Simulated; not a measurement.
# CO with BF3: structure and interaction energy, part 3 of 4

Gaussian basis.

## (14) HSE06-D4/def2-TZVPPD

The inputs:

ab/in.yaml

```yaml
crystal:
  periodic: [false, false, false]
  atoms:
    - {symbol: C, position_ang: [-0.058130, 0.157649, -2.844124]}
    - {symbol: O, position_ang: [-0.033803, 0.094971, -1.721965]}
    - {symbol: F, position_ang: [-1.125861, -0.695793, 1.131088]}
    - {symbol: B, position_ang: [0.022845, -0.062737, 1.134383]}
    - {symbol: F, position_ang: [1.144948, -0.740079, 1.085011]}
    - {symbol: F, position_ang: [0.050001, 1.246089, 1.215605]}
basis:
  gaussian: {orbitals: "def2-TZVPPD.json"}
hamiltonian: {xc: hse06, dispersion: d4}
```

a/in.yaml

```yaml
crystal:
  periodic: [false, false, false]
  atoms:
    - {symbol: C, position_ang: [-0.058130, 0.157649, -2.844124]}
    - {symbol: O, position_ang: [-0.033803, 0.094971, -1.721965]}
basis:
  gaussian:
    orbitals: "def2-TZVPPD.json"
    ghost_atoms:
      - {symbol: F, position_ang: [-1.125861, -0.695793, 1.131088]}
      - {symbol: B, position_ang: [0.022845, -0.062737, 1.134383]}
      - {symbol: F, position_ang: [1.144948, -0.740079, 1.085011]}
      - {symbol: F, position_ang: [0.050001, 1.246089, 1.215605]}
hamiltonian: {xc: hse06, dispersion: d4}
```

b/in.yaml

```yaml
crystal:
  periodic: [false, false, false]
  atoms:
    - {symbol: F, position_ang: [-1.125861, -0.695793, 1.131088]}
    - {symbol: B, position_ang: [0.022845, -0.062737, 1.134383]}
    - {symbol: F, position_ang: [1.144948, -0.740079, 1.085011]}
    - {symbol: F, position_ang: [0.050001, 1.246089, 1.215605]}
basis:
  gaussian:
    orbitals: "def2-TZVPPD.json"
    ghost_atoms:
      - {symbol: C, position_ang: [-0.058130, 0.157649, -2.844124]}
      - {symbol: O, position_ang: [-0.033803, 0.094971, -1.721965]}
hamiltonian: {xc: hse06, dispersion: d4}
```

Each run has its own folder and the same command.

Launch:

```console
> dft run in.yaml --threads 4 --pin off --events-out ev --progress --plain --max-ram 9574MiB
```

Output in ab, cut to the lines that bear on the results:

```text
Functional definition: HSE06
  name "HSE06"
  cite "Heyd, Scuseria & Ernzerhof, J. Chem. Phys. 118, 8207 (2003) doi:10.1063/1.1564060"
  cite "Krukau, Vydrov, Izmaylov & Scuseria, J. Chem. Phys. 125, 224106 (2006) doi:10.1063/1.2404663"
  cite "Heyd & Scuseria, J. Chem. Phys. 120, 7274 (2004) doi:10.1063/1.1668634"
  cite "Ernzerhof & Perdew, J. Chem. Phys. 109, 3313 (1998) doi:10.1063/1.476928"
[...]
1114 factors; their error is unknown
77 factors; integrals over basis functions are off by at most 1.8e-5 eV
[...]
mean field -11907.83415571 eV, -437.6048338024 hartree, gradient 7.4e-5 eV, S^2 0.000000; 0 other end points of the search recorded, 0 dependent functions left out
reference -11907.83421831 eV, -437.6048361028 hartree; 23, 23 occupied and 211, 211 virtual orbitals, 1114 factors
Total energy: -11907.90081131 eV, -437.6072833505 hartree
```

a printed, cut to the lines that bear on the results:

```text
[... 6 set-up lines as earlier in the session ...]
[...]
1075 factors; their error is unknown
76 factors; integrals over basis functions are off by at most 1.3e-5 eV
[...]
mean field -3081.03867343 eV, -113.2260828454 hartree, gradient 6.6e-5 eV, S^2 0.000000; 0 other end points of the search recorded, 0 dependent functions left out
reference -3081.03870644 eV, -113.2260840587 hartree; 7, 7 occupied and 227, 227 virtual orbitals, 1075 factors
Total energy: -3081.04656812 eV, -113.2263729700 hartree
```

b printed, cut to the lines that bear on the results:

```text
[... 6 set-up lines as earlier in the session ...]
[...]
1094 factors; their error is unknown
75 factors; integrals over basis functions are off by at most 1.7e-5 eV
[...]
mean field -8826.76220635 eV, -324.3775280889 hartree, gradient 5.7e-5 eV, S^2 0.000000; 0 other end points of the search recorded, 0 dependent functions left out
reference -8826.76225928 eV, -324.3775300340 hartree; 16, 16 occupied and 218, 218 virtual orbitals, 1094 factors
Total energy: -8826.79236099 eV, -324.3786362517 hartree
```

They took 2.3 s (ab), 1.4 s (a), 1.6 s (b) on 4 threads of Arm Neoverse V1, shared host.

E(ab) − E(a) − E(b) = -1.43 kcal/mol.

## (15) CCSD(T)/def2-TZVPPD

Each input of step 14 (ab, a, b) changes in the same lines:

```diff
-hamiltonian: {xc: hse06, dispersion: d4}
+correlation: {method: ccsd_t}
```

One command serves all of them, each in its own folder.

Launch:

```console
> dft run in.yaml --threads 4 --pin off --events-out ev --progress --plain --max-ram 9574MiB
```

Output in ab, cut to the lines that bear on the results:

```text
Functional definition: HF
  name "HF"
  cite "Fock, Z. Phys. 61, 126 (1930) doi:10.1007/BF01340294"
[... 1 set-up line as earlier in the session ...]
[...]
1494 factors; integrals over basis functions are off by at most 1.3e-3 eV
[...]
mean field -11867.75527312 eV, -436.1319620336 hartree, gradient 1.7e-6 eV, S^2 0.000000; 0 other end points of the search recorded, 0 dependent functions left out
6 core orbitals not correlated: weight in the atoms' cores, before any rotation towards them, 1.000 or more for the frozen orbitals, at most 0.000 for the correlated occupied ones
reference -11867.75527312 eV, -436.1319620336 hartree; 17, 17 occupied and 211, 211 virtual orbitals, 1494 factors
second order -32.45930247 eV of doubles, -0.00000000 eV of singles
cycle   1  -31.72613539 eV  change    7.3e-1 eV  update   1.3e-1
[...]
cycle   9  -32.60870824 eV  change   -7.7e-6 eV  update   1.2e-5
perturbative correction -1.12791574 eV, -0.0414501388 hartree
Total energy: -11901.49189710 eV, -437.3717600973 hartree
```

Log of a, cut to the lines that bear on the results:

```text
[... 4 set-up lines as earlier in the session ...]
[...]
1479 factors; integrals over basis functions are off by at most 1.3e-3 eV
[...]
mean field -3069.06740743 eV, -112.7861469345 hartree, gradient 1.4e-6 eV, S^2 0.000000; 0 other end points of the search recorded, 0 dependent functions left out
2 core orbitals not correlated: weight in the atoms' cores, before any rotation towards them, 1.000 or more for the frozen orbitals, at most 0.000 for the correlated occupied ones
reference -3069.06740743 eV, -112.7861469345 hartree; 5, 5 occupied and 227, 227 virtual orbitals, 1479 factors
second order -9.63561452 eV of doubles, -0.00000000 eV of singles
cycle   1  -9.33283706 eV  change    3.0e-1 eV  update   9.2e-2
[...]
cycle   9  -9.73251455 eV  change    5.8e-6 eV  update   4.4e-6
perturbative correction -0.45798667 eV, -0.0168306998 hartree
Total energy: -3079.25790866 eV, -113.1606409472 hartree
```

Output in b, cut to the lines that bear on the results:

```text
[... 4 set-up lines as earlier in the session ...]
[...]
1499 factors; integrals over basis functions are off by at most 1.3e-3 eV
[...]
mean field -8798.65294859 eV, -323.3445319195 hartree, gradient 2.2e-6 eV, S^2 0.000000; 0 other end points of the search recorded, 0 dependent functions left out
4 core orbitals not correlated: weight in the atoms' cores, before any rotation towards them, 1.000 or more for the frozen orbitals, at most 0.000 for the correlated occupied ones
reference -8798.65294859 eV, -323.3445319195 hartree; 12, 12 occupied and 218, 218 virtual orbitals, 1499 factors
second order -22.81510222 eV of doubles, -0.00000000 eV of singles
cycle   1  -22.37822826 eV  change    4.4e-1 eV  update   9.0e-2
[...]
cycle   9  -22.85986360 eV  change   -1.7e-6 eV  update   5.3e-6
perturbative correction -0.66554094 eV, -0.0244581786 hartree
Total energy: -8822.17835314 eV, -324.2090745905 hartree
```

Wall times: 2.6 min (ab), 19 s (a), 71 s (b) on 4 threads of Arm Neoverse V1, shared host; peak memory 4.8 GiB.

E(ab) − E(a) − E(b) = -1.28 kcal/mol.

## (16) MP2/def2-QZVPPD

Edit ab/in.yaml of step 15 so:

```diff
@@ -10,3 +10,3 @@
 basis:
-  gaussian: {orbitals: "def2-TZVPPD.json"}
-correlation: {method: ccsd_t}
+  gaussian: {orbitals: "def2-QZVPPD.json"}
+correlation: {method: mp2}
```

Edit a/in.yaml of step 15 so:

```diff
@@ -7,3 +7,3 @@
   gaussian:
-    orbitals: "def2-TZVPPD.json"
+    orbitals: "def2-QZVPPD.json"
     ghost_atoms:
@@ -13,2 +13,2 @@
       - {symbol: F, position_ang: [0.050001, 1.246089, 1.215605]}
-correlation: {method: ccsd_t}
+correlation: {method: mp2}
```

Edit b/in.yaml of step 15 so:

```diff
@@ -9,3 +9,3 @@
   gaussian:
-    orbitals: "def2-TZVPPD.json"
+    orbitals: "def2-QZVPPD.json"
     ghost_atoms:
@@ -13,2 +13,2 @@
       - {symbol: O, position_ang: [-0.033803, 0.094971, -1.721965]}
-correlation: {method: ccsd_t}
+correlation: {method: mp2}
```

Each run has its own folder and the same command.

Launch:

```console
> dft run in.yaml --threads 4 --pin off --events-out ev --progress --plain --max-ram 9574MiB
```

ab printed, cut to the lines that bear on the results:

```text
[... 4 set-up lines as earlier in the session ...]
[...]
2336 factors; integrals over basis functions are off by at most 8.8e-4 eV
[...]
mean field -11868.26747982 eV, -436.1507852828 hartree, gradient 6.6e-6 eV, S^2 0.000000; 0 other end points of the search recorded, 0 dependent functions left out
6 core orbitals not correlated: weight in the atoms' cores, before any rotation towards them, 1.000 or more for the frozen orbitals, at most 0.000 for the correlated occupied ones
reference -11868.26747982 eV, -436.1507852828 hartree; 17, 17 occupied and 367, 367 virtual orbitals, 2336 factors
second order -35.20074939 eV of doubles, -0.00000000 eV of singles
Total energy: -11903.46822921 eV, -437.4443889629 hartree
```

Output in a, cut to the lines that bear on the results:

```text
[... 4 set-up lines as earlier in the session ...]
[...]
2330 factors; integrals over basis functions are off by at most 8.8e-4 eV
[...]
mean field -3069.19505656 eV, -112.7908379533 hartree, gradient 2.7e-6 eV, S^2 0.000000; 0 other end points of the search recorded, 0 dependent functions left out
2 core orbitals not correlated: weight in the atoms' cores, before any rotation towards them, 1.000 or more for the frozen orbitals, at most 0.000 for the correlated occupied ones
reference -3069.19505656 eV, -112.7908379533 hartree; 5, 5 occupied and 383, 383 virtual orbitals, 2330 factors
second order -10.32299743 eV of doubles, -0.00000000 eV of singles
Total energy: -3079.51805398 eV, -113.1702011115 hartree
```

b printed, cut to the lines that bear on the results:

```text
[... 4 set-up lines as earlier in the session ...]
[...]
2336 factors; integrals over basis functions are off by at most 8.8e-4 eV
[...]
mean field -8799.03659120 eV, -323.3586305254 hartree, gradient 1.4e-6 eV, S^2 0.000000; 0 other end points of the search recorded, 0 dependent functions left out
4 core orbitals not correlated: weight in the atoms' cores, before any rotation towards them, 1.000 or more for the frozen orbitals, at most 0.000 for the correlated occupied ones
reference -8799.03659120 eV, -323.3586305254 hartree; 12, 12 occupied and 374, 374 virtual orbitals, 2336 factors
second order -24.86581106 eV of doubles, -0.00000000 eV of singles
Total energy: -8823.90240227 eV, -324.2724322274 hartree
```

Times: 12 s (ab), 7.5 s (a), 9.5 s (b) on 4 threads of Arm Neoverse V1, shared host; peak memory 1.7 GiB.

Interaction energy, ab − a − b: -1.10 kcal/mol.

## (17) Hartree-Fock/STO-3G

Edit ab/in.yaml of step 16 so:

```diff
@@ -10,3 +10,3 @@
 basis:
-  gaussian: {orbitals: "def2-QZVPPD.json"}
-correlation: {method: mp2}
+  gaussian: {orbitals: STO-3G}
+hamiltonian: {xc: hf}
```

Edit a/in.yaml of step 16 so:

```diff
@@ -7,3 +7,3 @@
   gaussian:
-    orbitals: "def2-QZVPPD.json"
+    orbitals: STO-3G
     ghost_atoms:
@@ -13,2 +13,2 @@
       - {symbol: F, position_ang: [0.050001, 1.246089, 1.215605]}
-correlation: {method: mp2}
+hamiltonian: {xc: hf}
```

Edit b/in.yaml of step 16 so:

```diff
@@ -9,3 +9,3 @@
   gaussian:
-    orbitals: "def2-QZVPPD.json"
+    orbitals: STO-3G
     ghost_atoms:
@@ -13,2 +13,2 @@
       - {symbol: O, position_ang: [-0.033803, 0.094971, -1.721965]}
-correlation: {method: mp2}
+hamiltonian: {xc: hf}
```

One command serves all of them, each in its own folder.

Launch:

```console
> dft run in.yaml --threads 4 --pin off --events-out ev --progress --plain --max-ram 9574MiB
```

ab printed, cut to the lines that bear on the results:

```text
[... 4 set-up lines as earlier in the session ...]
[...]
423 factors; integrals over basis functions are off by at most 3.1e-5 eV
[...]
mean field -11697.86922565 eV, -429.8887649420 hartree, gradient 2.5e-5 eV, S^2 0.000000; 0 other end points of the search recorded, 0 dependent functions left out
reference -11697.86922565 eV, -429.8887649420 hartree; 23, 23 occupied and 7, 7 virtual orbitals, 423 factors
Total energy: -11697.86922565 eV, -429.8887649420 hartree
```

a printed, cut to the lines that bear on the results:

```text
[... 4 set-up lines as earlier in the session ...]
[...]
337 factors; integrals over basis functions are off by at most 1.3e-3 eV
[...]
mean field -3026.59151445 eV, -111.2251866587 hartree, gradient 5.9e-5 eV, S^2 0.000000; 0 other end points of the search recorded, 0 dependent functions left out
reference -3026.59151445 eV, -111.2251866587 hartree; 7, 7 occupied and 23, 23 virtual orbitals, 337 factors
Total energy: -3026.59151445 eV, -111.2251866587 hartree
```

b printed, cut to the lines that bear on the results:

```text
[... 4 set-up lines as earlier in the session ...]
[...]
380 factors; integrals over basis functions are off by at most 1.5e-3 eV
[...]
mean field -8671.23197858 eV, -318.6618976406 hartree, gradient 4.9e-6 eV, S^2 0.000000; 0 other end points of the search recorded, 0 dependent functions left out
reference -8671.23197858 eV, -318.6618976406 hartree; 16, 16 occupied and 14, 14 virtual orbitals, 380 factors
Total energy: -8671.23197858 eV, -318.6618976406 hartree
```

Wall times: 0.1 s (ab), 0.1 s (a), 0.1 s (b) on 4 threads of Arm Neoverse V1, shared host.

E(ab) − E(a) − E(b) = -1.05 kcal/mol.

## (18) PBE-D4/STO-3G

The same edit goes into each in.yaml of step 17 (ab, a, b):

```diff
-hamiltonian: {xc: hf}
+hamiltonian: {xc: pbe, dispersion: d4}
```

Each run has its own folder and the same command.

Launch:

```console
> dft run in.yaml --threads 4 --pin off --events-out ev --progress --plain --max-ram 9574MiB
```

Output in ab, cut to the lines that bear on the results:

```text
[... 4 set-up lines as earlier in the session ...]
[...]
423 factors; integrals over basis functions are off by at most 3.1e-5 eV
[...]
mean field -11733.91706389 eV, -431.2134985632 hartree, gradient 5.4e-6 eV, S^2 0.000000; 0 other end points of the search recorded, 0 dependent functions left out
reference -11733.91707760 eV, -431.2134990672 hartree; 23, 23 occupied and 7, 7 virtual orbitals, 423 factors
Total energy: -11734.00161133 eV, -431.2166056246 hartree
```

a printed, cut to the lines that bear on the results:

```text
[... 4 set-up lines as earlier in the session ...]
[...]
337 factors; integrals over basis functions are off by at most 1.3e-3 eV
[...]
mean field -3038.05336739 eV, -111.6464019849 hartree, gradient 5.2e-5 eV, S^2 0.000000; 0 other end points of the search recorded, 0 dependent functions left out
reference -3038.05337753 eV, -111.6464023576 hartree; 7, 7 occupied and 23, 23 virtual orbitals, 337 factors
Total energy: -3038.06399357 eV, -111.6467924898 hartree
```

Log of b, cut to the lines that bear on the results:

```text
[... 4 set-up lines as earlier in the session ...]
[...]
380 factors; integrals over basis functions are off by at most 1.5e-3 eV
[...]
mean field -8695.85025163 eV, -319.5666024885 hartree, gradient 1.4e-5 eV, S^2 0.000000; 0 other end points of the search recorded, 0 dependent functions left out
reference -8695.85026259 eV, -319.5666028911 hartree; 16, 16 occupied and 14, 14 virtual orbitals, 380 factors
Total energy: -8695.89076506 eV, -319.5680913296 hartree
```

Times: 0.3 s (ab), 0.25 s (a), 0.25 s (b) on 4 threads of Arm Neoverse V1, shared host.

Interaction energy, ab − a − b: -1.08 kcal/mol.

## (19) B3LYP-D4/6-31G

Edit ab/in.yaml of step 18 so:

```diff
@@ -10,3 +10,3 @@
 basis:
-  gaussian: {orbitals: STO-3G}
-hamiltonian: {xc: pbe, dispersion: d4}
+  gaussian: {orbitals: 6-31G}
+hamiltonian: {xc: {name: B3LYP}, dispersion: d4}
```

Edit a/in.yaml of step 18 so:

```diff
@@ -7,3 +7,3 @@
   gaussian:
-    orbitals: STO-3G
+    orbitals: 6-31G
     ghost_atoms:
@@ -13,2 +13,2 @@
       - {symbol: F, position_ang: [0.050001, 1.246089, 1.215605]}
-hamiltonian: {xc: pbe, dispersion: d4}
+hamiltonian: {xc: {name: B3LYP}, dispersion: d4}
```

Edit b/in.yaml of step 18 so:

```diff
@@ -9,3 +9,3 @@
   gaussian:
-    orbitals: STO-3G
+    orbitals: 6-31G
     ghost_atoms:
@@ -13,2 +13,2 @@
       - {symbol: O, position_ang: [-0.033803, 0.094971, -1.721965]}
-hamiltonian: {xc: pbe, dispersion: d4}
+hamiltonian: {xc: {name: B3LYP}, dispersion: d4}
```

One command serves all of them, each in its own folder.

Launch:

```console
> dft run in.yaml --threads 4 --pin off --events-out ev --progress --plain --max-ram 9574MiB
```

ab printed, cut to the lines that bear on the results:

```text
[... 6 set-up lines as earlier in the session ...]
[...]
554 factors; integrals over basis functions are off by at most 1.7e-4 eV
[...]
mean field -11911.22734301 eV, -437.7295311357 hartree, gradient 2.1e-5 eV, S^2 0.000000; 0 other end points of the search recorded, 0 dependent functions left out
reference -11911.22750863 eV, -437.7295372221 hartree; 23, 23 occupied and 31, 31 virtual orbitals, 554 factors
Total energy: -11911.36085439 eV, -437.7344375885 hartree
```

a printed, cut to the lines that bear on the results:

```text
[... 6 set-up lines as earlier in the session ...]
[...]
619 factors; their error is unknown
[...]
a density is far from that of the atoms, so the factors are made again for it
466 factors; integrals over basis functions are off by at most 1.0e-3 eV
mean field -3081.91317264 eV, -113.2582200986 hartree, gradient 1.0e-5 eV, S^2 0.000000; 0 other end points of the search recorded, 0 dependent functions left out
reference -3081.91330254 eV, -113.2582248724 hartree; 7, 7 occupied and 47, 47 virtual orbitals, 466 factors
Total energy: -3081.93059756 eV, -113.2588604529 hartree
```

b printed, cut to the lines that bear on the results:

```text
[... 6 set-up lines as earlier in the session ...]
[...]
489 factors; integrals over basis functions are off by at most 1.4e-3 eV
[...]
mean field -8829.24727561 eV, -324.4688526998 hartree, gradient 2.7e-5 eV, S^2 0.000000; 0 other end points of the search recorded, 0 dependent functions left out
reference -8829.24741887 eV, -324.4688579646 hartree; 16, 16 occupied and 38, 38 virtual orbitals, 489 factors
Total energy: -8829.31296625 eV, -324.4712667863 hartree
```

Wall times: 0.5 s (ab), 0.5 s (a), 0.4 s (b) on 4 threads of Arm Neoverse V1, shared host.

Interaction energy, ab − a − b: -2.70 kcal/mol.

## (20) SPW92/def2-SVP

Edit ab/in.yaml of step 19 so:

```diff
@@ -10,3 +10,3 @@
 basis:
-  gaussian: {orbitals: 6-31G}
-hamiltonian: {xc: {name: B3LYP}, dispersion: d4}
+  gaussian: {orbitals: def2-SVP}
+hamiltonian: {xc: lda}
```

Edit a/in.yaml of step 19 so:

```diff
@@ -7,3 +7,3 @@
   gaussian:
-    orbitals: 6-31G
+    orbitals: def2-SVP
     ghost_atoms:
@@ -13,2 +13,2 @@
       - {symbol: F, position_ang: [0.050001, 1.246089, 1.215605]}
-hamiltonian: {xc: {name: B3LYP}, dispersion: d4}
+hamiltonian: {xc: lda}
```

Edit b/in.yaml of step 19 so:

```diff
@@ -9,3 +9,3 @@
   gaussian:
-    orbitals: 6-31G
+    orbitals: def2-SVP
     ghost_atoms:
@@ -13,2 +13,2 @@
       - {symbol: O, position_ang: [-0.033803, 0.094971, -1.721965]}
-hamiltonian: {xc: {name: B3LYP}, dispersion: d4}
+hamiltonian: {xc: lda}
```

The same command starts each run, in its folder.

Launch:

```console
> dft run in.yaml --threads 4 --pin off --events-out ev --progress --plain --max-ram 9574MiB
```

Output in ab, cut to the lines that bear on the results:

```text
Functional definition: SPW92
  name "SPW92"
  cite "Dirac, Proc. Camb. Phil. Soc. 26, 376 (1930) doi:10.1017/S0305004100016108"
  cite "Slater, Phys. Rev. 81, 385 (1951) doi:10.1103/PhysRev.81.385"
  cite "Perdew & Wang, Phys. Rev. B 45, 13244 (1992) doi:10.1103/PhysRevB.45.13244"
[...]
899 factors; their error is unknown
[...]
mean field -11822.62977676 eV, -434.4736306295 hartree, gradient 2.1e-5 eV, S^2 0.000000; 0 other end points of the search recorded, 0 dependent functions left out
reference -11822.62980444 eV, -434.4736316467 hartree; 23, 23 occupied and 61, 61 virtual orbitals, 899 factors
Total energy: -11822.62980444 eV, -434.4736316467 hartree
```

Log of a, cut to the lines that bear on the results:

```text
[... 5 set-up lines as earlier in the session ...]
[...]
720 factors; their error is unknown
[...]
mean field -3056.62677890 eV, -112.3289622686 hartree, gradient 6.6e-5 eV, S^2 0.000000; 0 other end points of the search recorded, 0 dependent functions left out
reference -3056.62680608 eV, -112.3289632673 hartree; 7, 7 occupied and 77, 77 virtual orbitals, 720 factors
Total energy: -3056.62680608 eV, -112.3289632673 hartree
```

Log of b, cut to the lines that bear on the results:

```text
[... 5 set-up lines as earlier in the session ...]
[...]
805 factors; their error is unknown
[...]
mean field -8765.92535801 eV, -322.1418151491 hartree, gradient 2.4e-5 eV, S^2 0.000000; 0 other end points of the search recorded, 0 dependent functions left out
reference -8765.92538291 eV, -322.1418160642 hartree; 16, 16 occupied and 68, 68 virtual orbitals, 805 factors
Total energy: -8765.92538291 eV, -322.1418160642 hartree
```

They took 0.3 s (ab), 0.25 s (a), 0.25 s (b) on 4 threads of Arm Neoverse V1, shared host.

Interaction energy, ab − a − b: -1.79 kcal/mol.

(Continued in part 4 of 4.)
